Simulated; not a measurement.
# Si: energies, forces and stress near the listed structure, part 2 of 2

How do energy, forces, pressure and gap of Si change under further strains and shifts, swapped elements, distortions that keep the symmetry? Each case is one self-consistent run.

DFT PBE, scalar-relativistic, plane waves, PAW.

## 8. One element swapped, cell strained: Si → Ge

input.yaml

```yaml
crystal:
  lattice:
    - [2.8145034954, 0.0, 0.0]
    - [-1.4072517477, 2.437431526, 0.0]
    - [0.0, 0.0, 2.6489027434]
  atoms:
    - { symbol: Ge, position: [0.0, 0.0, 0.0] }
basis:
  ecutwfc: 420
kpoints:
  mp_grid: { grid: [18, 18, 16] }
hamiltonian:
  xc: pbe
scf:
  occupations: { method: gaussian, width: 0.1 }
output:
  forces: true
  stress: true
  eigenvalues: true
  populations: true
```

On the command line:

```
dft run input.yaml --threads 1 --pin off --max-ram 1331MiB --backend cpu --events-out ev --progress --plain --runs-dir out
```

Output (excerpt; [...] marks lines left out):

```text
Warning: RAYON_NUM_THREADS=1 ignored (pool sized by the plan → 1); use --threads N
[...]
Pseudopotentials: kind: paw
Pseudopotential: Ge, paw, valence charge 14, recommended cutoff 420 eV (normal), Ge.paw
Functional definition: PBE
[...]
Crystal: 1 atoms, lattice volume = 18.172 Å³
Basis set: ecut = 420 eV, 369 PW (Γ), exchange–correlation on 40×40×36 points (8 copies of the dense FFT grid, shifted against one another)
Bands: 11, of which v1, the nominal top of the filled ones, is band 7 counted from 1 (6 counted from 0)
Symmetry: 24 space group operations
Space group: P6/mmm (ITA 191), of the structure as read, at distance tolerance 2.6e-5 Å
k-points: 333 of 5184
[...]
SCF iter   1: F=—  HF=-4294.724018 eV  |F-HF|=—  |Δ(HF+E_count)|=         —  Δρ=9.25e-4  dr2=5.86e-5  ethr=1.77e-3  ⟨swp⟩=5.1  Hψ=20840  notcnv=0
[...]
SCF iter   6: F=-4294.723926 eV  HF=-4294.723926 eV  |F-HF|=4.18e-9  |Δ(HF+E_count)|=   9.98e-9  Δρ=4.41e-6  dr2=2.74e-9  ethr=1.62e-10  ⟨swp⟩=1.4  Hψ=11539  notcnv=0
[...]
SCF converged after 6 iterations
Free energy (F): -4294.723926 eV
[...]
E sigma→0 (E₀):  -4294.722768 eV
Entropy (-TS):   -0.002316 eV (-2.316 meV/atom)
Fermi energy:    11.562910 eV
[...]
--- Forces (eV/Å), atoms counted from 1 ---
  atom   1  Ge     0.00000000     0.00000000     0.00000000
[...]
--- Stress (GPa, compression-positive) ---
        5.229264       0.000000       0.000000
        0.000000       5.229264       0.000000
        0.000000       0.000000       3.988235
  P = ⅓ Tr σ = 4.8156 GPa (48.156 kbar)
--- Band table (eV; the first three rows and the last of 333) ---
  k-point 0: bands = ["-13.2798", "-13.1739", "-13.1739", "-13.0121", "-13.0121", "-1.9779", "18.3317", "20.2688", "20.2688", "21.7891", "25.9426"]
[...]
--- Löwdin populations: 1 site ---
  site symbol       q [e]
     0     Ge     13.9717
  spilling = 0.002022 (of n_electrons = 14.000000)
```

It took 2.9 s on 1 thread of an x86-64 CPU, shared host; peak memory 0.44 GiB.

By site:

```csv
atom,Löwdin electrons
Ge1,13.97
```

## 9. Variant: mp_grid.shift [0.5, 0.5, 0.5]

input.yaml, as its differences from that of step 8:

```diff
@@ -10,3 +10,3 @@
 kpoints:
-  mp_grid: { grid: [18, 18, 16] }
+  mp_grid: { grid: [18, 18, 16], shift: [0.5, 0.5, 0.5] }
 hamiltonian:
@@ -17,4 +17,3 @@
   forces: true
+  eigenvalues: true
   stress: true
-  eigenvalues: true
-  populations: true
```

On the command line:

```
dft run input.yaml --threads 1 --pin off --max-ram 1331MiB --backend cpu --events-out ev --progress --plain --runs-dir out
```

Output (excerpt; [...] marks lines left out):

```text
Warning: crystal.symmetry: narrowed to the stabiliser of the k-point mesh — unitary ops 24 → 8; excluded 16 operations that carry a point of the 18×18×16 mesh (shift [0.5, 0.5, 0.5]) off the mesh (the run samples exactly the mesh kpoints.mp_grid names, as under crystal.symmetry.detect: [...]
Warning: RAYON_NUM_THREADS=1 ignored (pool sized by the plan → 1); use --threads N
[...]
[... 3 set-up lines as earlier in the session ...]
[...]
Crystal: 1 atoms, lattice volume = 18.172 Å³
Basis set: ecut = 420 eV, 369 PW (Γ), exchange–correlation on 40×40×36 points (8 copies of the dense FFT grid, shifted against one another)
Bands: 11, of which v1, the nominal top of the filled ones, is band 7 counted from 1 (6 counted from 0)
Symmetry: 8 space group operations
k-points: 720 of 5184
[...]
SCF iter   1: F=—  HF=-4294.723450 eV  |F-HF|=—  |Δ(HF+E_count)|=         —  Δρ=9.06e-4  dr2=7.95e-5  ethr=1.77e-3  ⟨swp⟩=5.1  Hψ=45118  notcnv=0
[...]
SCF iter   6: F=-4294.723340 eV  HF=-4294.723340 eV  |F-HF|=4.79e-9  |Δ(HF+E_count)|=   6.59e-9  Δρ=4.70e-6  dr2=3.27e-9  ethr=9.08e-11  ⟨swp⟩=1.7  Hψ=24827  notcnv=0
[...]
SCF converged after 6 iterations
Free energy (F): -4294.723340 eV
[...]
E sigma→0 (E₀):  -4294.722264 eV
Entropy (-TS):   -0.002151 eV (-2.151 meV/atom)
Fermi energy:    11.529971 eV
[...]
--- Forces (eV/Å), atoms counted from 1 ---
  atom   1  Ge     0.00000000     0.00000000     0.00000000
[...]
--- Stress (GPa, compression-positive) ---
        5.660117       0.020302       0.000000
        0.020302       5.683560       0.000000
        0.000000       0.000000       3.117271
  P = ⅓ Tr σ = 4.8203 GPa (48.203 kbar)
--- Band table (eV; the first three rows and the last of 720) ---
  k-point 0: bands = ["-13.2726", "-13.1753", "-13.1713", "-13.0123", "-13.0110", "-1.8995", "17.9821", "19.6088", "20.0538", "22.4129", "25.1065"]
[...]
```

Wall time 5.3 s (1 thread of an x86-64 CPU, shared host); peak memory 0.52 GiB.

```csv
run,ending,energy change,pressure (GPa),gap (eV),force (eV/Å),cycles,time
step 8,converged,0,4.8,0.00,0.00,6,2.9 s
variant,converged,+0.6 meV/atom,4.8,0.00,0.00,6,5.3 s
```

Changing the k-point mesh moves the energy by +0.6 meV/atom. Sampling errors of the energy have no fixed sign. Cost: 5.3 s against 2.9 s.

## 10. A distortion that keeps the symmetry

The change: strain xx, yy, zz, yz, xz, xy = +5.4, +5.4, -0.6, +0.0, +0.0, +0.0 %.

input.yaml

```yaml
crystal:
  lattice:
    - [2.7624190029, 0.0, 0.0]
    - [-1.3812095015, 2.3923250324, 0.0]
    - [0.0, 0.0, 2.4519015533]
  atoms:
    - { symbol: Si, position: [0.0, 0.0, 0.0] }
basis:
  ecutwfc: 420
kpoints:
  mp_grid: { grid: [18, 18, 16] }
hamiltonian:
  xc: pbe
scf:
  occupations: { method: gaussian, width: 0.1 }
output:
  forces: true
  stress: true
  eigenvalues: true
  populations: true
```

On the command line:

```
dft run input.yaml --threads 1 --pin off --max-ram 1331MiB --backend cpu --events-out ev --progress --plain --runs-dir out
```

Output (excerpt; [...] marks lines left out):

```text
Warning: RAYON_NUM_THREADS=1 ignored (pool sized by the plan → 1); use --threads N
[...]
[... 3 set-up lines as earlier in the session ...]
[...]
Crystal: 1 atoms, lattice volume = 16.204 Å³
Basis set: ecut = 420 eV, 315 PW (Γ), exchange–correlation on 40×40×36 points (8 copies of the dense FFT grid, shifted against one another)
Bands: 6, of which v1, the nominal top of the filled ones, is band 2 counted from 1 (1 counted from 0)
[... 1 set-up line as earlier in the session ...]
Space group: P6/mmm (ITA 191), of the structure as read, at distance tolerance 2.5e-5 Å
k-points: 333 of 5184
[...]
SCF iter   1: F=—  HF=-635.466993 eV  |F-HF|=—  |Δ(HF+E_count)|=         —  Δρ=8.63e-4  dr2=4.09e-5  ethr=1.77e-3  ⟨swp⟩=5.0  Hψ=18695  notcnv=0
[...]
SCF iter   6: F=-635.467076 eV  HF=-635.467076 eV  |F-HF|=2.27e-13  |Δ(HF+E_count)|=  9.07e-10  Δρ=1.71e-7  dr2=4.26e-12  ethr=8.78e-11  ⟨swp⟩=1.4  Hψ=6076  notcnv=0
[...]
SCF converged after 6 iterations
Free energy (F): -635.467076 eV
[...]
E sigma→0 (E₀):  -635.466272 eV
Entropy (-TS):   -0.001608 eV (-1.608 meV/atom)
Fermi energy:    8.988883 eV
[...]
--- Forces (eV/Å), atoms counted from 1 ---
  atom   1  Si     0.00000000    -0.00000000     0.00000000
[...]
--- Stress (GPa, compression-positive) ---
       -8.059049       0.000000       0.000000
        0.000000      -8.059049       0.000000
        0.000000       0.000000      -0.039095
  P = ⅓ Tr σ = -5.3857 GPa (-53.857 kbar)
--- Band table (eV; the first three rows and the last of 333) ---
  k-point 0: bands = ["-4.3253", "16.7768", "17.2768", "17.2768", "18.0163", "20.2539"]
[...]
--- Löwdin populations: 1 site ---
  site symbol       q [e]
     0     Si      3.9421
  spilling = 0.014471 (of n_electrons = 4.000000)
```

It took 1.8 s on 1 thread of an x86-64 CPU, shared host; peak memory 0.41 GiB.

Site by site:

```csv
atom,Löwdin electrons
Si1,3.94
```

## 11. All points side by side

This closing draws on all 2 parts.

```
step                                         case  energy (meV/atom)  pressure (GPa)  largest force (eV/Å)  gap on the mesh (eV)
   2                   a change within a subgroup               +0.0            11.5                  0.00                  0.00
   4  one element swapped, cell strained: Si → Ge                n/a            11.1                  0.00                  0.00
   5                   a change within a subgroup              -42.2             2.1                  0.00                  0.00
   8  one element swapped, cell strained: Si → Ge                n/a             4.8                  0.00                  0.00
  10         a distortion that keeps the symmetry             -22.4*            -5.4                  0.00                  0.00
```

Energies are counted from step 2, with the smearing taken to zero; a star marks another k mesh, which can shift energies by itself, so starred rows don't rank against the others. Other atoms or functionals have another zero of energy (n/a). A gap of 0.00 means none on the mesh at this level.

In words: The distorted cells of the listed formula and level show no gap on the mesh.
